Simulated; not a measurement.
# SiGeHO (quartet): one geometry, many settings

Aim: run SiGeHO (quartet) at one geometry under a spread of methods and options, and see what each costs and gives.

Program: an electronic-structure code, Gaussian basis. Level of theory: the settings change from run to run. These are calculated values, not measurements.

24 further runs of the same task are left out: 12 that didn't finish, 12 set aside as unsound or not needed. Runs told in other sessions of the task aren't counted.

### Step 1. The geometry

The geometry is a PBE0/def2-TZVP stationary point (not a proven minimum). No spin-orbit coupling is included. The filled d shell of Ge may be among the frozen orbitals whatever the setting's name suggests.

4 atoms, charge 0, spin multiplicity 4.

Atoms are counted from 1 here; the program's logs count them from 0.

Bond lengths: Ge1–O2 1.777 Å, Ge1–H4 1.564 Å, O2–Si3 1.641 Å. Angles: O2–Ge1–H4 115.7°, Ge1–O2–Si3 150.5°.

### Step 2. NEVPT4(SD)(3,7)/STO-3G

Contents of in.yaml:

```yaml
crystal:
  periodic: [false, false, false]
  atoms:
    - {symbol: Ge, position_ang: [0.000000, 0.004847, 1.021232]}
    - {symbol: O, position_ang: [0.000000, -0.359730, -0.718378]}
    - {symbol: Si, position_ang: [0.000000, 0.137734, -2.282184]}
    - {symbol: H, position_ang: [0.000000, 1.522968, 1.396565]}
basis:
  gaussian: {orbitals: STO-3G}
magnetization: {spin_polarized: false, initial_magnetization: 3}
hamiltonian: {pseudopotentials: {relativity: scalar}}
correlation: {method: fic_nevpt4_sd, electrons: outside_noble_gas, active_space: {window: {electrons: 3, orbitals: 7}, states: [{multiplicity: 4, weights: [1, 0.5]}], root: 0}}
```

Command:

```bash
dft run in.yaml --threads 1 --pin off --events-out ev --progress --plain --max-ram 2393MiB
```

What it wrote:

```text
Functional definition: HF
  name "HF"
  cite "Fock, Z. Phys. 61, 126 (1930) doi:10.1007/BF01340294"
  parent pbe
  exchange = exact_x
  correlation = 0
495 factors; integrals over basis functions are off by at most 7.6e-8 eV
mean field evaluation 1: about -66093.2975 eV, gradient 1.8e1 eV
mean field evaluation 2: about -66093.3605 eV, gradient 1.8e1 eV
mean field evaluation 4: about -66094.9945 eV, gradient 2.6e0 eV
mean field evaluation 8: about -66095.0678 eV, gradient 1.0e-4 eV
mean field evaluation 16: about -66092.1498 eV, gradient 9.0e-2 eV
mean field evaluation 32: about -66092.3226 eV, gradient 4.2e-2 eV
mean field evaluation 64: about -66092.1736 eV, gradient 2.2e-1 eV
mean field evaluation 96: about -66090.4271 eV, gradient 5.9e0 eV
mean field -66095.06699367 eV, -2428.9489111720 hartree, gradient 1.9e-6 eV, S^2 3.750000; 14 other end points of the search recorded, 0 dependent functions left out
reference -66095.06699367 eV, -2428.9489111720 hartree; 29, 26 occupied and 4, 7 virtual orbitals, 495 factors
state -66095.06413619 eV, -2428.9488061615 hartree
state -66094.84014649 eV, -2428.9405746919 hartree
state -66095.06413619 eV, -2428.9488061615 hartree; corrected -66097.89668867 eV, -2429.0529005450 hartree
state -66094.84014649 eV, -2428.9405746919 hartree; corrected -66097.56502234 eV, -2429.0407120325 hartree
Total energy: -66097.89668867 eV, -2429.0529005450 hartree
Relativity: scalar
```

Run time: 3.8 s. Hardware: 1 thread of AMD EPYC 7R43, shared host.

From the report: 20 determinants; active occupations (of the averaged states) 1.00, 1.00, 0.67, 0.33, 0.00, 0.00, 0.00.

### Step 3. CCSD(T) on ROHF/cc-pVDZ

Contents of in.yaml:

```yaml
crystal:
  periodic: [false, false, false]
  atoms:
    - {symbol: Ge, position_ang: [0.000000, 0.004847, 1.021232]}
    - {symbol: O, position_ang: [0.000000, -0.359730, -0.718378]}
    - {symbol: Si, position_ang: [0.000000, 0.137734, -2.282184]}
    - {symbol: H, position_ang: [0.000000, 1.522968, 1.396565]}
basis:
  gaussian: {orbitals: cc-pVDZ}
magnetization: {spin_polarized: false, initial_magnetization: 3}
correlation: {method: ccsd_t, electrons: outside_noble_gas}
accuracy: high
```

Launched as before.

What it wrote, cut to the lines that bear on the results:

```text
Functional definition: HF
  name "HF"
  cite "Fock, Z. Phys. 61, 126 (1930) doi:10.1007/BF01340294"
  parent pbe
[...]
1314 factors; integrals over basis functions are off by at most 4.4e-9 eV
[...]
mean field -66385.88424090 eV, -2439.6362478847 hartree, gradient 3.3e-8 eV, S^2 3.750000; 13 other end points of the search recorded, 0 dependent functions left out
[...]
determinant -66385.88424090 eV, -2439.6362478847 hartree, with singles and doubles -66395.06571253 eV, -2439.9736607436 hartree
determinant -66385.75489829 eV, -2439.6314946312 hartree, with singles and doubles -66394.88432230 eV, -2439.9669947756 hartree
determinant -66384.48532596 eV, -2439.5848387087 hartree, with singles and doubles -66393.30640056 eV, -2439.9090072211 hartree
determinant -66383.47494436 eV, -2439.5477078698 hartree, with singles and doubles -66393.84155676 eV, -2439.9286738489 hartree
[...]
determinant -66381.51669517 eV, -2439.4757435394 hartree, with singles and doubles -66390.19208855 eV, -2439.7945583656 hartree
determinant -66385.88424090 eV, -2439.6362478847 hartree, with singles and doubles -66395.06704856 eV, -2439.9737098416 hartree
determinant -66385.75489829 eV, -2439.6314946312 hartree, with singles and doubles -66394.88503022 eV, -2439.9670207910 hartree
20 core orbitals not correlated: weight in the atoms' cores, before any rotation towards them, 0.993 or more for the frozen orbitals, at most 0.006 for the correlated occupied ones
reference -66385.88424090 eV, -2439.6362478847 hartree; 9, 6 occupied and 35, 38 virtual orbitals, 1314 factors
second order -8.34036573 eV of doubles, -0.09729434 eV of singles
cycle   1  -9.18280880 eV  change   -1.1e-6 eV  update   3.0e-6
[...]
cycle  14  -9.18281067 eV  change   2.8e-11 eV  update   1.6e-9
perturbative correction -0.28284741 eV, -0.0103944507 hartree
Total energy: -66395.34989899 eV, -2439.9841044033 hartree
```

It took 37 s on 1 thread of AMD EPYC 7R43, shared host.

From the report: correlation -9.4657 eV; T1 0.030; largest double amplitude 0.08.

### Step 4. CCSD(T)/cc-pVDZ

in.yaml, as its differences from that of step 3:

```diff
@@ -10,3 +10,6 @@
 magnetization: {spin_polarized: false, initial_magnetization: 3}
+hamiltonian: {xc: {name: PBE}}
 correlation: {method: ccsd_t, electrons: outside_noble_gas}
 accuracy: high
+scf: {lower_state_search: light}
+output: {forces: true}
```

Launched as before.

What it wrote, cut to the lines that bear on the results:

```text
Functional definition: PBE
  name "PBE"
  cite "Perdew, Burke & Ernzerhof, Phys. Rev. Lett. 77, 3865 (1996) doi:10.1103/PhysRevLett.77.3865"
  parent pbe
[...]
1314 factors; integrals over basis functions are off by at most 4.4e-9 eV
[...]
mean field -66440.38595157 eV, -2441.6391488091 hartree, gradient 7.1e-8 eV, S^2 3.750000; 9 other end points of the search recorded, 0 dependent functions left out
[...]
20 core orbitals not correlated: weight in the atoms' cores, before any rotation towards them, 0.992 or more for the frozen orbitals, at most 0.007 for the correlated occupied ones
reference -66384.31905270 eV, -2439.5787282791 hartree; 9, 6 occupied and 35, 38 virtual orbitals, 1314 factors
second order -9.47003922 eV of doubles, -0.84263812 eV of singles
cycle   1  -9.63055584 eV  change    6.8e-1 eV  update   1.4e-1
[...]
cycle  27  -10.32471747 eV  change  -4.6e-10 eV  update  9.3e-10
perturbative correction -0.36961405 eV, -0.0135830658 hartree
[...]
Total energy: -66395.01338422 eV, -2439.9717377135 hartree
Atom 0 at     0.000000     0.004847     1.021232 Å, force    -0.000000     0.176355     0.830963 eV/Å
Atom 1 at     0.000000    -0.359730    -0.718378 Å, force    -0.000000    -0.802666     0.773405 eV/Å
Atom 2 at     0.000000     0.137734    -2.282184 Å, force    -0.000000     0.560791    -1.650249 eV/Å
Atom 3 at     0.000000     1.522968     1.396565 Å, force     0.000000     0.065519     0.045881 eV/Å
Dipole moment:     0.000000     0.077873     0.338812 e Å
```

It took 66 s on 1 thread of AMD EPYC 7R43, shared host; peak memory 0.41 GiB.

From the report: correlation -10.6943 eV; T1 0.049; largest double amplitude 0.07. The orbitals are Kohn-Sham ones, so correlation energy and T1 don't compare with those on Hartree-Fock orbitals.

### Step 5. The runs in one table

Where basis and cores are those of an earlier UCCSDT(Q)/cc-pVDZ run (-66395.4219 eV), and the records show the same count of frozen orbitals and kind of state, the miss against it is given; a blank cell means that this couldn't be shown.

```tsv
level	correlated	functions	energy (eV)	from UCCSDT(Q) (meV)	time
NEVPT4(SD)(3,7)/STO-3G (lowest root of an average, relativity set)	outside noble gas	33	-66097.8967		3.8 s
CCSD(T) on ROHF/cc-pVDZ	outside noble gas	64	-66395.3499	72.0	37 s
CCSD(T)/cc-pVDZ (on PBE orbitals)	outside noble gas	64	-66395.0134	408.5	66 s
```

### Step 6. Results

| quantity | value |
| --- | --- |
| runs | 3 |
| quickest | NEVPT4(SD)(3,7)/STO-3G (lowest root of an average, relativity set), 3.8 s |
| slowest | CCSD(T)/cc-pVDZ (on PBE orbitals), 66 s |

**Reading.** Total energies in different bases, with other cores or another treatment of relativity can't be set against each other. «valence» and «outside noble gas» are the program's key words; the logs give how many orbitals each freezes, and for Ga to Kr the 3d shell needn't follow the word's plain sense. CCSD(T)/cc-pVDZ (on PBE orbitals) took 17 times as long as NEVPT4(SD)(3,7)/STO-3G (lowest root of an average, relativity set); the jobs differ in more than the method. Among the correlated runs with a miss given, it spans +72 to +409 meV. Cores frozen from Kohn-Sham orbitals shift the total energy.
